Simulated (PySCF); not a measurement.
**SbBr (triplet) at other levels of theory**

Aim: see what other levels and later steps give for SbBr (triplet).

Program: PySCF 2.14.0. Level of theory: method and basis as typed in the scripts. These are calculated values, not measurements.

5 further runs of the same task are left out: 3 for a known fault of the program, 2 that didn't finish.

### 1 The starting structure

SbBr (triplet): 2 atoms, charge 0, spin multiplicity 3.

Bond lengths: Sb1–Br2 2.852 Å.

### 2 Base script

Contents of input.py:

```python
from pyscf import gto, scf, mp

mol = gto.M(
    atom='Sb 0 0 0; Br 0 0 2.852',
    basis='lanl2dz',
    ecp={'Sb': 'lanl2dz', 'Br': 'lanl2dz'},
    charge=0,
    spin=2,
    verbose=4,
)
mf = scf.UHF(mol)
mf.kernel()
mp.MP2(mf).kernel()
mf.dip_moment()
print('orbital energies (hartree):', [e[max(0, n-3):n+3].round(4) for e, n in zip(mf.mo_energy, mol.nelec)])
```

Started as:

```
$ OMP_NUM_THREADS=1 python input.py
```

Standard output:

```text
PySCF version 2.14.0

[INPUT] verbose = 4
[INPUT] num. atoms = 2
[INPUT] num. electrons = 12
[INPUT] charge = 0
[INPUT] spin (= nelec alpha-beta = 2S) = 2
[INPUT] symmetry False subgroup None
[INPUT] Mole.unit = angstrom
[INPUT] Symbol           X                Y                Z      unit          X                Y                Z       unit  Magmom
[INPUT]  1 Sb     0.000000000000   0.000000000000   0.000000000000 AA    0.000000000000   0.000000000000   0.000000000000 Bohr   0.0
[INPUT]  2 Br     0.000000000000   0.000000000000   2.852000000000 AA    0.000000000000   0.000000000000   5.389498907260 Bohr   0.0

nuclear repulsion = 6.49411023218794
number of shells = 8
number of NR pGTOs = 24
number of NR cGTOs = 16
basis = lanl2dz
ecp = {'Sb': 'lanl2dz', 'Br': 'lanl2dz'}

******** <class 'pyscf.scf.uhf.UHF'> ********
method = UHF
initial guess = minao
damping factor = 0
level_shift factor = 0
DIIS = <class 'pyscf.scf.diis.CDIIS'>
diis_start_cycle = 1
diis_space = 8
diis_damp = 0
SCF conv_tol = 1e-09
SCF conv_tol_grad = None
SCF max_cycles = 50
direct_scf = True
direct_scf_tol = 1e-13
number electrons alpha = 7  beta = 5
Set gradient conv threshold to 3.16228e-05
init E= -1.35292334484975
[... the frontier-level lines of each cycle are left out ...]

cycle= 1 E= -18.1326070261763  delta_E= -16.8  |g|= 0.45  |ddm|= 3.31
cycle= 2 E= -18.1907886586952  delta_E= -0.0582  |g|= 0.0684  |ddm|= 0.439
cycle= 3 E= -18.1970808981355  delta_E= -0.00629  |g|= 0.0244  |ddm|= 0.152
cycle= 4 E= -18.1983855230873  delta_E= -0.0013  |g|= 0.0122  |ddm|= 0.0444
cycle= 5 E= -18.1991586934066  delta_E= -0.000773  |g|= 0.00786  |ddm|= 0.0447
cycle= 6 E= -18.1997270544613  delta_E= -0.000568  |g|= 0.00609  |ddm|= 0.0439
cycle= 7 E= -18.2004405110803  delta_E= -0.000713  |g|= 0.00352  |ddm|= 0.0828
cycle= 8 E= -18.2006493002898  delta_E= -0.000209  |g|= 0.000737  |ddm|= 0.0638
cycle= 9 E= -18.2006515556654  delta_E= -2.26e-06  |g|= 0.000305  |ddm|= 0.00259
cycle= 10 E= -18.2006523656899  delta_E= -8.1e-07  |g|= 0.00012  |ddm|= 0.00587
cycle= 11 E= -18.2006524830366  delta_E= -1.17e-07  |g|= 5.04e-05  |ddm|= 0.00227
cycle= 12 E= -18.200652506634  delta_E= -2.36e-08  |g|= 6.27e-06  |ddm|= 0.000633
cycle= 13 E= -18.2006525067858  delta_E= -1.52e-10  |g|= 1.6e-06  |ddm|= 3.7e-05
Extra cycle  E= -18.2006525067905  delta_E= -4.71e-12  |g|= 7.86e-07  |ddm|= 2.98e-06
converged SCF energy = -18.2006525067905  <S^2> = 2.138222  2S+1 = 3.0907747

******** <class 'pyscf.mp.ump2.UMP2'> ********
nocc = (np.int64(7), np.int64(5)), nmo = (16, 16)
E(UMP2) = -18.23695721104  E_corr = -0.0363047042495788
E(SCS-UMP2) = -18.2382824342592  E_corr = -0.0376299274687608
E_corr(same-spin) = -0.00684890495853885
E_corr(oppo-spin) = -0.0294557992910399
Dipole moment(X, Y, Z, Debye):  0.00000, -0.00000, -4.40077
orbital energies (hartree): [array([-0.3874, -0.3511, -0.3511, -0.02  ,  0.3817,  0.3817]), array([-0.4117, -0.3982, -0.3982, -0.0026, -0.0026,  0.0224])]
```

Wall time 1 s (1 thread of Arm Neoverse V1, shared host); peak memory 0.11 GiB.

Base result: E(SCF) = -18.200653 Eh, 13 cycles, E(MP2) − E(SCF) = -0.03630 Eh, ⟨S²⟩ = 2.138, μ = 4.40 D (of the SCF density).

The bond length is a typed value, not an optimised one. The triplet is typed in the script; nothing here shows that it is the ground state.

### 3 O3lyp (UKS)

Run 1 changes functional: none (Hartree–Fock) → o3lyp; SCF type: UHF → UKS; step after the SCF: mp2 → analyze.

input.py: that of step 2 with these lines changed.

```diff
@@ -1,2 +1,2 @@
-from pyscf import gto, scf, mp
+from pyscf import gto, dft
 
@@ -10,5 +10,5 @@
 )
-mf = scf.UHF(mol)
+mf = dft.UKS(mol, xc='o3lyp')
 mf.kernel()
-mp.MP2(mf).kernel()
+mf.mulliken_pop()
 mf.dip_moment()
```

Started as:

```
$ OMP_NUM_THREADS=1 python input.py
```

Standard output:

```text
[... 20 set-up lines left out, the same as in an earlier log ...]
******** <class 'pyscf.dft.uks.UKS'> ********
method = UKS
[... 13 set-up lines left out, the same as in an earlier log ...]
XC library pyscf.dft.libxc version 7.0.0
    S. Lehtola, C. Steigemann, M. J.T. Oliveira, and M. A.L. Marques.,  SoftwareX 7, 1–5 (2018)
XC functionals = o3lyp
    W.-M. Hoe, A. J. Cohen, and N. C. Handy.,  Chem. Phys. Lett. 341, 319–328 (2001)
    A. J. Cohen and N. C. Handy.,  Mol. Phys. 99, 607 (2001)
radial grids:
    Treutler-Ahlrichs [JCP 102, 346 (1995); DOI:10.1063/1.469408] (M4) radial grids
[... 1 set-up line left out, the same as in an earlier log ...]
becke partition: Becke, JCP 88, 2547 (1988); DOI:10.1063/1.454033
pruning grids: <function nwchem_prune>
grids dens level: 3
symmetrized grids: False
atomic radii adjust function: <function treutler_atomic_radii_adjust>
small_rho_cutoff = 0
[... 1 set-up line left out, the same as in an earlier log ...]
tot grids = 42384
init E= -2.36216982517381
[... the frontier-level lines of each cycle are left out ...]

cycle= 1 E= -17.7365779033035  delta_E= -15.4  |g|= 0.845  |ddm|= 3.56
cycle= 2 E= -17.9299195196919  delta_E= -0.193  |g|= 0.716  |ddm|= 2.06
cycle= 3 E= -18.5786363123446  delta_E= -0.649  |g|= 0.0587  |ddm|= 1.24
cycle= 4 E= -18.5829094225102  delta_E= -0.00427  |g|= 0.0148  |ddm|= 0.12
cycle= 5 E= -18.5832811974882  delta_E= -0.000372  |g|= 0.00572  |ddm|= 0.0366
cycle= 6 E= -18.583341389827  delta_E= -6.02e-05  |g|= 0.00105  |ddm|= 0.0134
cycle= 7 E= -18.5833469330665  delta_E= -5.54e-06  |g|= 0.000339  |ddm|= 0.00497
cycle= 8 E= -18.5833477165537  delta_E= -7.83e-07  |g|= 0.0001  |ddm|= 0.00265
cycle= 9 E= -18.5833477323747  delta_E= -1.58e-08  |g|= 4.41e-06  |ddm|= 0.000228
cycle= 10 E= -18.5833477324141  delta_E= -3.94e-11  |g|= 6.96e-07  |ddm|= 1.4e-05
Extra cycle  E= -18.5833477324124  delta_E= 1.79e-12  |g|= 1.42e-06  |ddm|= 3.31e-06
converged SCF energy = -18.5833477324124  <S^2> = 2.0090207  2S+1 = 3.0060078
 ** Mulliken pop       alpha | beta **
pop of  0 Sb 5s        0.26996 | 0.26780
pop of  0 Sb 6s        0.72880 | 0.72505
pop of  0 Sb 5px       0.56521 | 0.02157
pop of  0 Sb 5py       0.56521 | 0.02157
pop of  0 Sb 5pz       0.21641 | 0.15783
pop of  0 Sb 6px       0.43614 | 0.03428
pop of  0 Sb 6py       0.43614 | 0.03428
pop of  0 Sb 6pz       0.11701 | 0.09106
pop of  1 Br 4s        0.24443 | 0.24375
pop of  1 Br 5s        0.75559 | 0.75462
pop of  1 Br 4px       0.50998 | 0.47081
pop of  1 Br 4py       0.50998 | 0.47081
pop of  1 Br 4pz       0.33758 | 0.38458
pop of  1 Br 5px       0.48867 | 0.47334
pop of  1 Br 5py       0.48867 | 0.47334
pop of  1 Br 5pz       0.33023 | 0.37531
In total             7.00000 | 5.00000
 ** Mulliken atomic charges   ( Nelec_alpha | Nelec_beta ) **
charge of  0Sb =      0.31168  (     3.33489      1.35343 )
charge of  1Br =     -0.31168  (     3.66511      3.64657 )
Dipole moment(X, Y, Z, Debye):  0.00000,  0.00000, -3.66488
orbital energies (hartree): [array([-0.2775, -0.2291, -0.2291, -0.1359,  0.2603,  0.2643]), array([-0.3053, -0.2656, -0.2656, -0.1458, -0.1458, -0.1139])]
```

Wall time 1.6 s (1 thread of Arm Neoverse V1, shared host); peak memory 0.14 GiB.

This run: E(SCF) = -18.583348 Eh, 10 cycles, ⟨S²⟩ = 2.009, μ = 3.66 D.

### 4 SCF alone

Run 2 changes step after the SCF: mp2 → none.

input.py: that of step 2 with these lines changed.

```diff
@@ -1,2 +1,2 @@
-from pyscf import gto, scf, mp
+from pyscf import gto, scf
 
@@ -12,3 +12,2 @@
 mf.kernel()
-mp.MP2(mf).kernel()
 mf.dip_moment()
```

Started as:

```
$ OMP_NUM_THREADS=1 python input.py
```

Standard output:

```text
[... 36 set-up lines left out, the same as in an earlier log ...]
init E= -1.35292334484975
[... the frontier-level lines of each cycle are left out ...]

cycle= 1 E= -18.1326070261763  delta_E= -16.8  |g|= 0.45  |ddm|= 3.31
cycle= 2 E= -18.1907886586952  delta_E= -0.0582  |g|= 0.0684  |ddm|= 0.439
cycle= 3 E= -18.1970808981355  delta_E= -0.00629  |g|= 0.0244  |ddm|= 0.152
cycle= 4 E= -18.1983855230873  delta_E= -0.0013  |g|= 0.0122  |ddm|= 0.0444
cycle= 5 E= -18.1991586934066  delta_E= -0.000773  |g|= 0.00786  |ddm|= 0.0447
cycle= 6 E= -18.1997270544613  delta_E= -0.000568  |g|= 0.00609  |ddm|= 0.0439
cycle= 7 E= -18.2004405110803  delta_E= -0.000713  |g|= 0.00352  |ddm|= 0.0828
cycle= 8 E= -18.2006493002898  delta_E= -0.000209  |g|= 0.000737  |ddm|= 0.0638
cycle= 9 E= -18.2006515556654  delta_E= -2.26e-06  |g|= 0.000305  |ddm|= 0.00259
cycle= 10 E= -18.2006523656899  delta_E= -8.1e-07  |g|= 0.00012  |ddm|= 0.00587
cycle= 11 E= -18.2006524830366  delta_E= -1.17e-07  |g|= 5.04e-05  |ddm|= 0.00227
cycle= 12 E= -18.200652506634  delta_E= -2.36e-08  |g|= 6.27e-06  |ddm|= 0.000633
cycle= 13 E= -18.2006525067858  delta_E= -1.52e-10  |g|= 1.6e-06  |ddm|= 3.7e-05
Extra cycle  E= -18.2006525067905  delta_E= -4.71e-12  |g|= 7.86e-07  |ddm|= 2.98e-06
converged SCF energy = -18.2006525067905  <S^2> = 2.138222  2S+1 = 3.0907747
Dipole moment(X, Y, Z, Debye):  0.00000, -0.00000, -4.40077
orbital energies (hartree): [array([-0.3874, -0.3511, -0.3511, -0.02  ,  0.3817,  0.3817]), array([-0.4117, -0.3982, -0.3982, -0.0026, -0.0026,  0.0224])]
```

It took 0.77 s on 1 thread of Arm Neoverse V1, shared host.

This run: E(SCF) = -18.200653 Eh (no change), 13 cycles, ⟨S²⟩ = 2.138, μ = 4.40 D.

### 5 Pbe0 (UKS)

Run 3 changes functional: none (Hartree–Fock) → pbe0; SCF type: UHF → UKS; step after the SCF: mp2 → analyze.

input.py: that of step 2 with these lines changed.

```diff
@@ -1,2 +1,2 @@
-from pyscf import gto, scf, mp
+from pyscf import gto, dft
 
@@ -10,5 +10,5 @@
 )
-mf = scf.UHF(mol)
+mf = dft.UKS(mol, xc='pbe0')
 mf.kernel()
-mp.MP2(mf).kernel()
+mf.mulliken_pop()
 mf.dip_moment()
```

Started as:

```
$ OMP_NUM_THREADS=1 python input.py
```

Standard output:

```text
[... 37 set-up lines left out, the same as in an earlier log ...]
XC functionals = pbe0
    C. Adamo and V. Barone.,  J. Chem. Phys. 110, 6158 (1999)
    M. Ernzerhof and G. E. Scuseria.,  J. Chem. Phys. 110, 5029 (1999)
[... 11 set-up lines left out, the same as in an earlier log ...]
init E= -2.22330863973306
[... the frontier-level lines of each cycle are left out ...]

cycle= 1 E= -17.9248670244566  delta_E= -15.7  |g|= 0.744  |ddm|= 3.46
cycle= 2 E= -18.0881883385592  delta_E= -0.163  |g|= 0.619  |ddm|= 1.74
cycle= 3 E= -18.5637395882644  delta_E= -0.476  |g|= 0.0635  |ddm|= 1.01
cycle= 4 E= -18.5696000603825  delta_E= -0.00586  |g|= 0.0083  |ddm|= 0.128
cycle= 5 E= -18.5699105450134  delta_E= -0.00031  |g|= 0.00483  |ddm|= 0.0328
cycle= 6 E= -18.569999873677  delta_E= -8.93e-05  |g|= 0.00159  |ddm|= 0.0203
cycle= 7 E= -18.570014411104  delta_E= -1.45e-05  |g|= 0.000447  |ddm|= 0.00895
cycle= 8 E= -18.570016176294  delta_E= -1.77e-06  |g|= 8.77e-05  |ddm|= 0.00386
cycle= 9 E= -18.5700162339726  delta_E= -5.77e-08  |g|= 1.36e-05  |ddm|= 0.00074
cycle= 10 E= -18.570016234524  delta_E= -5.51e-10  |g|= 3.05e-06  |ddm|= 6.71e-05
Extra cycle  E= -18.5700162345214  delta_E= 2.59e-12  |g|= 4.66e-06  |ddm|= 1.33e-05
converged SCF energy = -18.5700162345214  <S^2> = 2.0120483  2S+1 = 3.0080215
 ** Mulliken pop       alpha | beta **
pop of  0 Sb 5s        0.26868 | 0.26671
pop of  0 Sb 6s        0.72942 | 0.72487
pop of  0 Sb 5px       0.55279 | 0.01611
pop of  0 Sb 5py       0.55279 | 0.01611
pop of  0 Sb 5pz       0.21418 | 0.15285
pop of  0 Sb 6px       0.44868 | 0.02793
pop of  0 Sb 6py       0.44868 | 0.02793
pop of  0 Sb 6pz       0.12965 | 0.09115
pop of  1 Br 4s        0.24377 | 0.24301
pop of  1 Br 5s        0.75476 | 0.75357
pop of  1 Br 4px       0.50024 | 0.46778
pop of  1 Br 4py       0.50024 | 0.46778
pop of  1 Br 4pz       0.32389 | 0.37944
pop of  1 Br 5px       0.49829 | 0.48818
pop of  1 Br 5py       0.49829 | 0.48818
pop of  1 Br 5pz       0.33565 | 0.38841
In total             7.00000 | 5.00000
 ** Mulliken atomic charges   ( Nelec_alpha | Nelec_beta ) **
charge of  0Sb =      0.33148  (     3.34487      1.32365 )
charge of  1Br =     -0.33148  (     3.65513      3.67635 )
Dipole moment(X, Y, Z, Debye): -0.00000, -0.00000, -3.92106
orbital energies (hartree): [array([-0.3063, -0.2563, -0.2563, -0.1275,  0.2718,  0.2718]), array([-0.3279, -0.2919, -0.2919, -0.1308, -0.1308, -0.1036])]
```

Run time: 1.5 s. Hardware: 1 thread of Arm Neoverse V1, shared host; peak memory 0.14 GiB.

Result: E(SCF) = -18.570016 Eh, 10 cycles, ⟨S²⟩ = 2.012, μ = 3.92 D.

### 6 TDA

Run 4 changes step after the SCF: mp2 → tda; number of roots: none → 3.

input.py: that of step 2 with these lines changed.

```diff
@@ -1,2 +1,2 @@
-from pyscf import gto, scf, mp
+from pyscf import gto, scf, tdscf
 
@@ -12,3 +12,6 @@
 mf.kernel()
-mp.MP2(mf).kernel()
+td = tdscf.TDA(mf)
+td.nstates = 3
+td.kernel()
+td.analyze(verbose=3)
 mf.dip_moment()
```

Started as:

```
$ OMP_NUM_THREADS=1 python input.py
```

Standard output:

```text
[... 36 set-up lines left out, the same as in an earlier log ...]
init E= -1.35292334484975
[... the frontier-level lines of each cycle are left out ...]

cycle= 1 E= -18.1326070261763  delta_E= -16.8  |g|= 0.45  |ddm|= 3.31
cycle= 2 E= -18.1907886586952  delta_E= -0.0582  |g|= 0.0684  |ddm|= 0.439
cycle= 3 E= -18.1970808981355  delta_E= -0.00629  |g|= 0.0244  |ddm|= 0.152
cycle= 4 E= -18.1983855230873  delta_E= -0.0013  |g|= 0.0122  |ddm|= 0.0444
cycle= 5 E= -18.1991586934066  delta_E= -0.000773  |g|= 0.00786  |ddm|= 0.0447
cycle= 6 E= -18.1997270544613  delta_E= -0.000568  |g|= 0.00609  |ddm|= 0.0439
cycle= 7 E= -18.2004405110803  delta_E= -0.000713  |g|= 0.00352  |ddm|= 0.0828
cycle= 8 E= -18.2006493002898  delta_E= -0.000209  |g|= 0.000737  |ddm|= 0.0638
cycle= 9 E= -18.2006515556654  delta_E= -2.26e-06  |g|= 0.000305  |ddm|= 0.00259
cycle= 10 E= -18.2006523656899  delta_E= -8.1e-07  |g|= 0.00012  |ddm|= 0.00587
cycle= 11 E= -18.2006524830366  delta_E= -1.17e-07  |g|= 5.04e-05  |ddm|= 0.00227
cycle= 12 E= -18.200652506634  delta_E= -2.36e-08  |g|= 6.27e-06  |ddm|= 0.000633
cycle= 13 E= -18.2006525067858  delta_E= -1.52e-10  |g|= 1.6e-06  |ddm|= 3.7e-05
Extra cycle  E= -18.2006525067905  delta_E= -4.71e-12  |g|= 7.86e-07  |ddm|= 2.98e-06
converged SCF energy = -18.2006525067905  <S^2> = 2.138222  2S+1 = 3.0907747

******** <class 'pyscf.tdscf.uhf.TDA'> for <class 'pyscf.scf.uhf.UHF'> ********
nstates = 3
deg_eia_thresh = 1.000e-03
wfnsym = None
conv_tol = 1e-05
eigh lindep = 1e-12
eigh level_shift = 0
eigh max_cycle = 100

Excitation energies (eV)
[2.20321327 2.20321327 3.35535166]

** Excitation energies and oscillator strengths **
Excited State   1:      2.20321 eV    562.74 nm  f=0.0001
Excited State   2:      2.20321 eV    562.74 nm  f=0.0001
Excited State   3:      3.35535 eV    369.51 nm  f=0.1266
Dipole moment(X, Y, Z, Debye):  0.00000, -0.00000, -4.40077
orbital energies (hartree): [array([-0.3874, -0.3511, -0.3511, -0.02  ,  0.3817,  0.3817]), array([-0.4117, -0.3982, -0.3982, -0.0026, -0.0026,  0.0224])]
```

Run time: 0.98 s. Hardware: 1 thread of Arm Neoverse V1, shared host.

Result: E(SCF) = -18.200653 Eh (no change), 13 cycles, ⟨S²⟩ = 2.138, μ = 4.40 D, excitations 2.20, 2.20, 3.36 eV.

The absorption lines that the run found.

| excitation energy (eV) | relative intensity |
| --- | --- |
| 3.36 | 100 |

### 7 All runs together

| run | E(SCF) (hartree) | from base (eV) | cycles | gap, α spin (eV) | SCF dipole (D) | after the SCF |
| --- | --- | --- | --- | --- | --- | --- |
| base | -18.200653 | 0 | 13 | 9.01 | 4.40 | MP2 correlation -0.988 eV |
| o3lyp (UKS) | -18.583348 | not comparable | 10 | 2.54 | 3.66 | n/a |
| SCF alone | -18.200653 | 0.0000 | 13 | 9.01 | 4.40 | n/a |
| pbe0 (UKS) | -18.570016 | not comparable | 10 | 3.50 | 3.92 | n/a |
| TDA | -18.200653 | 0.0000 | 13 | 9.01 | 4.40 | lowest root found 2.20 eV |

Wall time on 1 thread of Arm Neoverse V1, shared host, start-up included: base 1 s; o3lyp (UKS) 1.6 s; SCF alone 0.77 s; pbe0 (UKS) 1.5 s; TDA 0.98 s.

What this shows: The α-spin gap between the frontier levels is 2.5 eV with o3lyp (12 % exact exchange) and 3.5 eV with pbe0 (25 %). A lower total energy from another functional means nothing by itself.
